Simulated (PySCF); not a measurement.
# CH6Ge: geometry, NMR shifts, spin-spin couplings, electronic excitations and core binding energies

Wanted: the NMR shifts, spin-spin couplings, electronic excitations and core binding energies of CH6Ge (`[CH3][GeH3]`), by calculation.

Computed with PySCF 2.14.0, with density-fitted response routines of our own, on a single molecule in the gas phase. Atoms are numbered from 0 throughout.

**The experiment to reproduce.**

NIST CCCBDB Release 22 (SRD 101), experimental dipoles reports, for the gas: dipole moment 0.643 D.

The runs below are set against these values where they give the same quantity.

### Step 1. The starting structure

8 atoms, charge 0, multiplicity 1; geometry from: GFN2-xTB.

Bonds of the start (Å): C0–Ge1 1.96, C0–H2 1.09, C0–H3 1.09, C0–H4 1.09, Ge1–H5 1.49, Ge1–H6 1.49, Ge1–H7 1.49.

### Step 2. Geometry optimisation at PBE0-D3(BJ)/def2-SVP

What the job is given:

```
{"job": {"xc": "PBE0", "basis": "def2-SVP", "d3": "d3bj", "grid": 1, "kind": "geom"}, "charge": 0, "multiplicity": 1}
C     -1.029730    -0.117820     0.015310
Ge     0.915150     0.108840    -0.024130
H     -1.484390     0.579530     0.714180
H     -1.294520    -1.126210     0.322880
H     -1.458430     0.059260    -0.967760
H      1.295270     1.495260    -0.431640
H      1.551810    -0.832110    -0.994260
H      1.522950    -0.147930     1.316300
```

Output:

```text
step   0  E = -2118.10207809  max force = 0.016820
step   1  E = -2118.10480176  max force = 0.003064
step   2  E = -2118.10484996  max force = 0.000634
step   3  E = -2118.10485124  max force = 0.000085
optimisation converged
```

Wall time 14 s (1 thread, shared host).

The steps of the relaxation:

| step | energy from step 0 (eV) | largest force component (eV/Å) |
| --- | --- | --- |
| 0 | 0.0000 | 0.8649 |
| 1 | -0.0741 | 0.1576 |
| 2 | -0.0754 | 0.0326 |
| 3 | -0.0755 | 0.0044 |

Distances of close pairs at the start and the end, largest changes first:

| bond | before (Å) | after (Å) | change (Å) |
| --- | --- | --- | --- |
| Ge1–H6 | 1.494 | 1.542 | +0.048 |
| Ge1–H7 | 1.494 | 1.542 | +0.047 |
| Ge1–H5 | 1.494 | 1.541 | +0.047 |
| C0–H2 | 1.087 | 1.099 | +0.012 |
| C0–H4 | 1.087 | 1.099 | +0.012 |
| C0–H3 | 1.087 | 1.099 | +0.012 |
| C0–Ge1 | 1.958 | 1.953 | -0.006 |

The end geometry stands in the next job.

| at the end point | value |
| --- | --- |
| point group (found at 0.08 Å tolerance) | C3v |
| rotational constants (GHz, main isotopes) | 53.084, 8.592, 8.592 |
| dipole moment (D) | 0.73 |

### Step 3. Nuclear shieldings: PBE0/pcSseg-1

What the job is given:

```
{"job": {"kind": "nmr", "xc": "PBE0", "basis": "pcSseg-1"}, "charge": 0, "multiplicity": 1}
C     -1.025036    -0.116141     0.016858
Ge     0.914206     0.107753    -0.026151
H     -1.477404     0.591631     0.726171
H     -1.285766    -1.137836     0.328172
H     -1.453390     0.065484    -0.979302
H      1.281090     1.544118    -0.448600
H      1.545909    -0.874437    -1.032410
H      1.518502    -0.161752     1.366142
```

With the program's defaults for keys left out, this is: GIAO PBE0/pcSseg-1 NMR shielding, non-relativistic, gas phase.

Output:

```text
coarse grid: 27432 points
cycle   1  E = -2118.1152049987  dE = -8.366e-01  |g| = 8.581e-01  |ddm| = 2.390e+00
cycle   2  E = -2118.0940307449  dE =  2.117e-02  |g| = 8.544e-01  |ddm| = 7.445e-01
cycle   3  E = -2118.1660287312  dE = -7.200e-02  |g| = 7.737e-02  |ddm| = 4.804e-01
cycle   4  E = -2118.1670020737  dE = -9.733e-04  |g| = 1.944e-02  |ddm| = 6.908e-02
cycle   5  E = -2118.1670984352  dE = -9.636e-05  |g| = 2.986e-03  |ddm| = 1.635e-02
cycle   6  E = -2118.1671001919  dE = -1.757e-06  |g| = 4.873e-04  |ddm| = 3.372e-03
final grid: 56480 points
cycle   7  E = -2118.1670907087  dE = -2.539e-08  |g| = 5.702e-04  |ddm| = 1.272e-03
cycle   8  E = -2118.1670907022  dE =  6.506e-09  |g| = 7.465e-04  |ddm| = 9.742e-04
cycle   9  E = -2118.1670907580  dE = -5.584e-08  |g| = 4.237e-05  |ddm| = 4.239e-04
cycle  10  E = -2118.1670907586  dE = -5.898e-10  |g| = 2.874e-06  |ddm| = 5.933e-05
converged SCF energy = -2118.1670907586

GIAO shielding tensors (ppm)
atom      isotropic    diamagn.    paramagn.     s11        s22        s33       span
  0 C      193.363     251.353     -57.990    191.001    194.543    194.545      3.544
  1 Ge    1555.303    2756.020   -1200.717   1503.332   1503.637   1658.939    155.607
  2 H       30.983      29.827       1.156     25.841     27.951     39.157     13.316
  3 H       30.983      29.830       1.153     25.840     27.954     39.155     13.315
  4 H       30.983      29.819       1.164     25.840     27.955     39.155     13.315
  5 H       27.426      28.426      -0.999     21.479     22.430     38.369     16.890
  6 H       27.426      28.427      -1.001     21.477     22.433     38.368     16.891
  7 H       27.426      28.428      -1.003     21.479     22.429     38.368     16.890
```

Wall time 8.9 s (1 thread, shared host).

Shifts follow as δ = σ(reference) − σ, with reference shieldings (ppm) from runs at the same level and on the same kind of geometry: ¹H TMS 31.27, ¹³C TMS 184.4, ⁷³Ge GeMe4 1330. The references are single molecules in the gas phase. Atoms listed in one row are averaged.

| atoms | environment | σ (ppm) | δ (ppm) |
| --- | --- | --- | --- |
| C0 | methyl carbon bonded to Ge | 193.4 | -9.0 |
| H5, H6, H7 | hydrogen on a germanium bonded to C | 27.43 | 3.84 |
| H2, H3, H4 | hydrogen on a methyl carbon bonded to Ge | 30.98 | 0.28 |
| Ge1 | germanium bonded to C, 3 H | 1555 | -225 |

The run also stored atomic charges by several schemes (e):

| atoms | Mulliken | IAO | Hirshfeld | ESP fit |
| --- | --- | --- | --- | --- |
| C0 | -0.57 | -0.67 | -0.20 | -0.40 |
| Ge1 | 0.18 | 0.48 | 0.30 | 0.43 |

Mayer bond orders: C0–Ge1 0.99.

### Step 4. J couplings: B3LYP/pcSseg-1+pcJ-1

The job, as its differences from that of step 3:

```diff
@@ -1,2 +1,2 @@
-{"job": {"kind": "nmr", "xc": "PBE0", "basis": "pcSseg-1"}, "charge": 0, "multiplicity": 1}
+{"job": {"kind": "j", "xc": "B3LYP", "basis": "pcJ-1"}, "charge": 0, "multiplicity": 1}
 C     -1.025036    -0.116141     0.016858
```

Method: B3LYP/pcJ-1 Ge:pcSseg-1 indirect spin-spin coupling, non-relativistic, gas phase.

Output:

```text
coarse grid: 27432 points
cycle   1  E = -2118.4921797084  dE = -8.303e-01  |g| = 9.366e-01  |ddm| = 2.168e+00
cycle   2  E = -2118.4517934778  dE =  4.039e-02  |g| = 9.939e-01  |ddm| = 8.558e-01
cycle   3  E = -2118.5555992356  dE = -1.038e-01  |g| = 9.464e-02  |ddm| = 5.787e-01
cycle   4  E = -2118.5572311893  dE = -1.632e-03  |g| = 3.345e-02  |ddm| = 9.161e-02
cycle   5  E = -2118.5574920464  dE = -2.609e-04  |g| = 4.076e-03  |ddm| = 2.523e-02
cycle   6  E = -2118.5574955333  dE = -3.487e-06  |g| = 6.222e-04  |ddm| = 5.057e-03
final grid: 56480 points
cycle   7  E = -2118.5574772291  dE = -3.044e-08  |g| = 7.523e-04  |ddm| = 1.631e-03
cycle   8  E = -2118.5574772054  dE =  2.370e-08  |g| = 1.044e-03  |ddm| = 1.424e-03
cycle   9  E = -2118.5574773250  dE = -1.195e-07  |g| = 6.622e-05  |ddm| = 6.299e-04
cycle  10  E = -2118.5574773265  dE = -1.489e-09  |g| = 7.807e-06  |ddm| = 9.544e-05
cycle  11  E = -2118.5574773265  dE = -1.955e-11  |g| = 1.123e-06  |ddm| = 6.606e-06
converged SCF energy = -2118.5574773265

Indirect spin-spin couplings (Hz)
  i      j    bonds     total        FC       PSO       DSO        SD
  0 C    2 H    1    137.551   134.784     1.565     0.873     0.330
  0 C    3 H    1    137.499   134.731     1.566     0.873     0.329
  0 C    4 H    1    137.468   134.699     1.567     0.873     0.329
  0 C    5 H    2      6.786     7.296     0.165    -0.677     0.001
  0 C    6 H    2      6.792     7.302     0.164    -0.675     0.001
  0 C    7 H    2      6.792     7.302     0.165    -0.677     0.001
  2 H    3 H    2    -13.091   -14.323     3.036    -2.043     0.238
  2 H    4 H    2    -13.095   -14.327     3.036    -2.042     0.238
  2 H    5 H    3      0.110     0.652     0.412    -0.983     0.030
  2 H    6 H    3     11.284    13.574     1.729    -4.020     0.001
  2 H    7 H    3     -0.043     0.522     0.430    -1.024     0.029
  3 H    4 H    2    -13.108   -14.341     3.035    -2.040     0.239
  3 H    5 H    3     11.279    13.573     1.729    -4.023     0.001
  3 H    6 H    3     -0.031     0.530     0.427    -1.017     0.029
  3 H    7 H    3      0.112     0.653     0.412    -0.983     0.030
  4 H    5 H    3     -0.036     0.529     0.429    -1.022     0.029
  4 H    6 H    3      0.123     0.660     0.409    -0.977     0.030
  4 H    7 H    3     11.277    13.571     1.729    -4.024     0.001
  5 H    6 H    2      9.545    12.582     1.195    -4.282     0.049
  5 H    7 H    2      9.569    12.605     1.195    -4.280     0.049
  6 H    7 H    2      9.558    12.598     1.196    -4.285     0.049
```

It took 17 s on 1 thread, shared host.

Couplings of 1 Hz or more, nine at most for each number of bonds, with means over like pairs (isotopes 13C, 1H):

| pair | bonds | J (Hz) | Fermi contact (Hz) |
| --- | --- | --- | --- |
| C0–H2 | 1 | 137.5 | 134.7 |
| H2–H3 | 2 | -13.1 | -14.3 |
| H5–H6 | 2 | 9.6 | 12.6 |
| C0–H5 | 2 | 6.8 | 7.3 |
| H2–H5 | 3 | 3.8 | 4.9 |

The response was solved for the nuclei of C, H alone, so couplings that need other nuclei can be missing.

Quadrupole couplings from the field gradients of the same density:

| atom | isotope | eQq/h (MHz) | η |
| --- | --- | --- | --- |
| Ge1 | 73Ge | 3.262 | 0.01 |

Joined with the shifts from before (PBE0/pcSseg-1, unscaled), the couplings predict the line list below for 400 MHz.

¹H NMR δ 3.84 (q, J = 3.8 Hz, 3H), 0.28 (q, J = 3.8 Hz, 3H).

### Step 5. Excited states and response: wB97X-D/def2-SVPD

The job, as its differences from that of step 4:

```diff
@@ -1,2 +1,2 @@
-{"job": {"kind": "j", "xc": "B3LYP", "basis": "pcJ-1"}, "charge": 0, "multiplicity": 1}
+{"job": {"kind": "uv", "xc": "wB97X-D", "basis": "def2-SVPD", "ip": true}, "charge": 0, "multiplicity": 1}
 C     -1.025036    -0.116141     0.016858
```

With the program's defaults for keys left out, this is: TDDFT wB97X-D/def2-SVPD, vertical, gas phase, core orbitals frozen in the response.

Output:

```text
coarse grid: 27432 points
cycle   1  E = -2118.4566240512  dE = -8.063e-01  |g| = 3.665e-01  |ddm| = 2.753e+00
cycle   2  E = -2118.4619601072  dE = -5.336e-03  |g| = 3.439e-01  |ddm| = 4.817e-01
cycle   3  E = -2118.4754686604  dE = -1.351e-02  |g| = 1.255e-02  |ddm| = 2.743e-01
cycle   4  E = -2118.4755222452  dE = -5.358e-05  |g| = 5.595e-03  |ddm| = 6.611e-02
cycle   5  E = -2118.4755309835  dE = -8.738e-06  |g| = 1.275e-03  |ddm| = 1.287e-02
final grid: 56480 points
cycle   6  E = -2118.4752146064  dE = -8.011e-07  |g| = 1.264e-03  |ddm| = 5.058e-03
cycle   7  E = -2118.4752147024  dE = -9.601e-08  |g| = 1.144e-03  |ddm| = 2.541e-03
cycle   8  E = -2118.4752149231  dE = -2.207e-07  |g| = 4.434e-05  |ddm| = 9.330e-04
cycle   9  E = -2118.4752149240  dE = -8.731e-10  |g| = 2.601e-05  |ddm| = 1.683e-04
converged SCF energy = -2118.4752149240

Static polarisability (au): isotropic 46.677, principal 44.069 44.072 51.892

Singlet excitations
state   eV       nm        f      main configurations
  1   8.4482    146.8   0.02861   H->L 0.86, H->L+1 0.12
  2   8.6428    143.5   0.09741   H-1->L 0.86
  3   8.6430    143.5   0.09716   H-2->L 0.86
  4   8.9548    138.5   0.07406   H-1->L+1 0.73, H-2->L+1 0.09
  5   8.9554    138.4   0.07433   H-2->L+1 0.73, H-1->L+1 0.09
  6   9.1312    135.8   0.47929   H->L+1 0.81, H->L 0.11
  7   9.2579    133.9   0.00000   H-2->L+2 0.27, H-1->L+3 0.27, H-2->L+3 0.21
  8   9.3442    132.7   0.00392   H->L+2 0.62, H->L+3 0.25
  9   9.3460    132.7   0.00390   H->L+3 0.62, H->L+2 0.25
 10   9.9453    124.7   0.09538   H-1->L+2 0.27, H-2->L+3 0.26, H-2->L+2 0.21

Triplet excitations (Tamm-Dancoff, eV): 8.0627 8.2276 8.2285 8.4388
Vertical ionisation energy (delta-SCF) = 11.2838 eV
```

It took 33 s on 1 thread, shared host.

The orbitals next to the gap, with their largest atomic shares:

| orbital | eV | atoms |
| --- | --- | --- |
| HOMO−3 | -13.47 | C0 47 %, H3 19 %, H4 18 % |
| HOMO−2 | -11.08 | Ge1 39 %, H7 24 %, H6 23 % |
| HOMO−1 | -11.08 | Ge1 39 %, H5 31 %, H6 10 % |
| HOMO | -10.82 | C0 42 %, Ge1 29 %, H6 5 % |
| LUMO | 1.89 | Ge1 58 %, C0 11 %, H6 7 % |
| LUMO+1 | 2.36 | Ge1 27 %, C0 25 %, H7 10 % |
| LUMO+2 | 3.25 | Ge1 58 %, H7 13 %, H5 10 % |

With each of the 10 states as a Gaussian band of 0.4 eV half-width at 1/e, the curve within the window shown has maxima at 137 nm (ε 27,000) L/(mol cm). Beyond the last state computed it falls off for lack of states. The curve at chosen wavelengths:

```json
{"nm": "121", "ε (L/mol/cm)": "2211"}
{"nm": "122", "ε (L/mol/cm)": "2916"}
{"nm": "124", "ε (L/mol/cm)": "4004"}
{"nm": "125", "ε (L/mol/cm)": "4310"}
{"nm": "127", "ε (L/mol/cm)": "4962"}
{"nm": "128", "ε (L/mol/cm)": "5760"}
{"nm": "130", "ε (L/mol/cm)": "9357"}
{"nm": "131", "ε (L/mol/cm)": "12249"}
{"nm": "133", "ε (L/mol/cm)": "19204"}
{"nm": "134", "ε (L/mol/cm)": "22488"}
{"nm": "135", "ε (L/mol/cm)": "25111"}
{"nm": "137", "ε (L/mol/cm)": "27431"}
{"nm": "138", "ε (L/mol/cm)": "27069"}
{"nm": "140", "ε (L/mol/cm)": "24123"}
{"nm": "141", "ε (L/mol/cm)": "22008"}
{"nm": "143", "ε (L/mol/cm)": "17436"}
{"nm": "144", "ε (L/mol/cm)": "15193"}
{"nm": "145", "ε (L/mol/cm)": "13050"}
{"nm": "147", "ε (L/mol/cm)": "9168"}
{"nm": "148", "ε (L/mol/cm)": "7470"}
{"nm": "150", "ε (L/mol/cm)": "4646"}
{"nm": "151", "ε (L/mol/cm)": "3539"}
{"nm": "153", "ε (L/mol/cm)": "1911"}
{"nm": "154", "ε (L/mol/cm)": "1355"}
{"nm": "156", "ε (L/mol/cm)": "636"}
{"nm": "157", "ε (L/mol/cm)": "421"}
```

Ground-state properties from the same run:

| property | computed | measured |
| --- | --- | --- |
| dipole moment (D) | 0.69 | 0.64 |
| polarisability (Å³) | 6.92 | – |
| HOMO–LUMO gap (eV) | 12.71 | – |
| −ε(HOMO) (eV) | 10.82 | – |

Measured: gas; NIST CCCBDB Release 22 (SRD 101), experimental dipoles.

### Step 6. Nuclear shieldings: HF/pcSseg-2

The job, as its differences from that of step 5:

```diff
@@ -1,2 +1,2 @@
-{"job": {"kind": "uv", "xc": "wB97X-D", "basis": "def2-SVPD", "ip": true}, "charge": 0, "multiplicity": 1}
+{"job": {"kind": "nmr", "xc": "HF", "basis": "pcSseg-2", "pop": false}, "charge": 0, "multiplicity": 1}
 C     -1.025036    -0.116141     0.016858
```

With the program's defaults for keys left out, this is: GIAO HF/pcSseg-2 NMR shielding, non-relativistic, gas phase.

Output:

```text
final grid: 56480 points
cycle   1  E = -2116.7232197026  dE = -9.266e-01  |g| = 5.910e-01  |ddm| = 1.700e+00
cycle   2  E = -2116.7479602063  dE = -2.474e-02  |g| = 4.045e-01  |ddm| = 2.807e-01
cycle   3  E = -2116.7564837774  dE = -8.524e-03  |g| = 4.639e-02  |ddm| = 9.958e-02
cycle   4  E = -2116.7570818774  dE = -5.981e-04  |g| = 7.122e-03  |ddm| = 4.554e-02
cycle   5  E = -2116.7571075436  dE = -2.567e-05  |g| = 1.472e-03  |ddm| = 1.056e-02
cycle   6  E = -2116.7571083828  dE = -8.392e-07  |g| = 4.754e-04  |ddm| = 1.762e-03
cycle   7  E = -2116.7571085071  dE = -1.243e-07  |g| = 1.071e-04  |ddm| = 8.471e-04
cycle   8  E = -2116.7571085134  dE = -6.296e-09  |g| = 2.626e-05  |ddm| = 2.057e-04
cycle   9  E = -2116.7571085137  dE = -3.438e-10  |g| = 4.549e-06  |ddm| = 4.089e-05
converged SCF energy = -2116.7571085137

GIAO shielding tensors (ppm)
atom      isotropic    diamagn.    paramagn.     s11        s22        s33       span
  0 C      200.520     237.831     -37.311    195.884    202.837    202.838      6.954
  1 Ge    1680.259    2753.389   -1073.129   1636.458   1636.690   1767.629    131.171
  2 H       31.425      29.058       2.368     26.243     28.277     39.757     13.514
  3 H       31.426      29.061       2.364     26.242     28.280     39.755     13.512
  4 H       31.426      29.052       2.374     26.242     28.281     39.754     13.512
  5 H       28.068      29.296      -1.228     22.140     23.022     39.042     16.901
  6 H       28.068      29.298      -1.230     22.139     23.025     39.041     16.902
  7 H       28.067      29.300      -1.233     22.140     23.021     39.041     16.901
```

Run time: 13 s. Hardware: 1 thread, shared host.

In short: δ C0 -9.0, Ge1 -187, H5 3.61, H2 0.26 ppm (means over like atoms).

### Step 7. Core-electron binding energies: SCAN, X2C

The job, as its differences from that of step 6:

```diff
@@ -1,2 +1,2 @@
-{"job": {"kind": "nmr", "xc": "HF", "basis": "pcSseg-2", "pop": false}, "charge": 0, "multiplicity": 1}
+{"job": {"kind": "xps"}, "charge": 0, "multiplicity": 1}
 C     -1.025036    -0.116141     0.016858
```

Method: delta-SCF UKS SCAN, pcX-2 on the ionised atom, pcseg-1 elsewhere, spin-free X2C.

Output:

```text
ground state, core basis on atom 0 (C), 102 functions
  cycle   1  E = -2135.63085878  |g| = 3.79e-01
  cycle   2  E = -2135.59206597  |g| = 5.28e-01
  cycle   3  E = -2135.66661272  |g| = 4.05e-02
  cycle   4  E = -2135.66712239  |g| = 1.11e-02
  cycle   5  E = -2135.66715563  |g| = 3.61e-03
  cycle   6  E = -2135.66716079  |g| = 1.10e-03
  cycle   7  E = -2135.66716032  |g| = 7.65e-05
  E(ground) = -2135.79825226 Eh
hole in C 1s of atom 0
  cycle   1  E = -2124.42492951  |g| = 1.50e+00
  cycle   2  E = -2123.85169470  |g| = 1.74e+00
  cycle   3  E = -2124.95977308  |g| = 2.96e-01
  cycle   4  E = -2124.99390569  |g| = 5.21e-02
  cycle   5  E = -2124.99488531  |g| = 1.13e-02
  cycle   6  E = -2124.99494520  |g| = 5.72e-03
  cycle   7  E = -2124.99496769  |g| = 1.40e-03
  cycle   8  E = -2124.99496880  |g| = 5.92e-04
  cycle   9  E = -2124.99496924  |g| = 7.64e-05
  E(ion) = -2125.12538582 Eh   <S^2> = 0.7684   hole on atom = 1.000   binding energy = 290.423 eV
```

Run time: 7 s. Hardware: 1 thread, shared host.

Binding energies by hole, beside the orbital energy of the ground state; the difference holds orbital relaxation and, for a density functional, its self-interaction error:

| hole | stands for | environment | ΔSCF (eV) | −ε (eV) | ⟨S²⟩ |
| --- | --- | --- | --- | --- | --- |
| C1s on C0 | C0 | methyl carbon bonded to Ge | 290.42 | 273.6 | 0.768 |

### Step 8. Side by side: NMR shifts

Shifts (ppm), means over like atoms, with basis size and wall time:

| run | C0 | H5 | H2 | Ge1 | functions | time |
| --- | --- | --- | --- | --- | --- | --- |
| PBE0/pcSseg-1 | -9.0 | 3.84 | 0.28 | -225 | 88 | 8.9 s |
| HF/pcSseg-2 | -9.0 | 3.61 | 0.26 | -187 | 183 | 13 s |

### Step 9. Results

| quantity | value |
| --- | --- |
| point group | C3v |
| rotational constants (main isotopes) | 53.08, 8.59, 8.59 GHz |
| ¹³C shifts against TMS (PBE0/pcSseg-1) | -9.0 ppm |
| ¹H shifts against TMS (PBE0/pcSseg-1, means over atoms taken as alike) | 3.84, 0.28 ppm |
| ⁷³Ge shifts against GeMe4 (PBE0/pcSseg-1) | -225 ppm |
| largest coupling of the table (B3LYP/pcSseg-1+pcJ-1) | ¹J(C,H) C0–H2, 137.5 Hz |
| lowest singlet (wB97X-D/def2-SVPD) | 8.45 eV (147 nm), f = 0.029 |
| brightest single state of those computed | state 6, 9.13 eV, f = 0.479 |
| lowest triplet | 8.06 eV |
| vertical ionisation energy (ΔSCF) | 11.28 eV |
| C1s binding energies, SCAN/pcX-2 | C0 290.42 eV |
| range of the shift of Ge1 | -225 to -187 ppm |

Over 3 steps the energy fell by 0.075 eV; of the close pairs, Ge1–H6 changed most, 1.494 to 1.542 Å. At PBE0/pcSseg-1: Shielding is most anisotropic at Ge1 (span 156 ppm, paramagnetic term -1201 ppm). In the run at B3LYP/pcSseg-1+pcJ-1, the largest coupling of the table is C0–H2 (mean over like pairs), 137.5 Hz, of which the Fermi-contact term gives 134.7 Hz. The lowest singlet, at 8.45 eV, is HOMO→LUMO 0.86, HOMO→LUMO+1 0.12 and is weak; of the 10 states computed, the strongest absorption comes from state 6 at 9.13 eV. The lowest triplet lies 0.39 eV below the lowest singlet (triplets in Tamm-Dancoff, singlets in full TDDFT). ΔSCF puts the ionisation energy at 11.28 eV, 0.46 eV above −ε(HOMO). The dipole moment, 0.69 D, compares with 0.64 D measured. In ppm, Ge1 moves most: its shift spreads over 38 ppm, from -225 (PBE0/pcSseg-1) to -187 (HF/pcSseg-2). Spin-orbit coupling is left out, which matters for shieldings and couplings at and beside the heavy atoms.
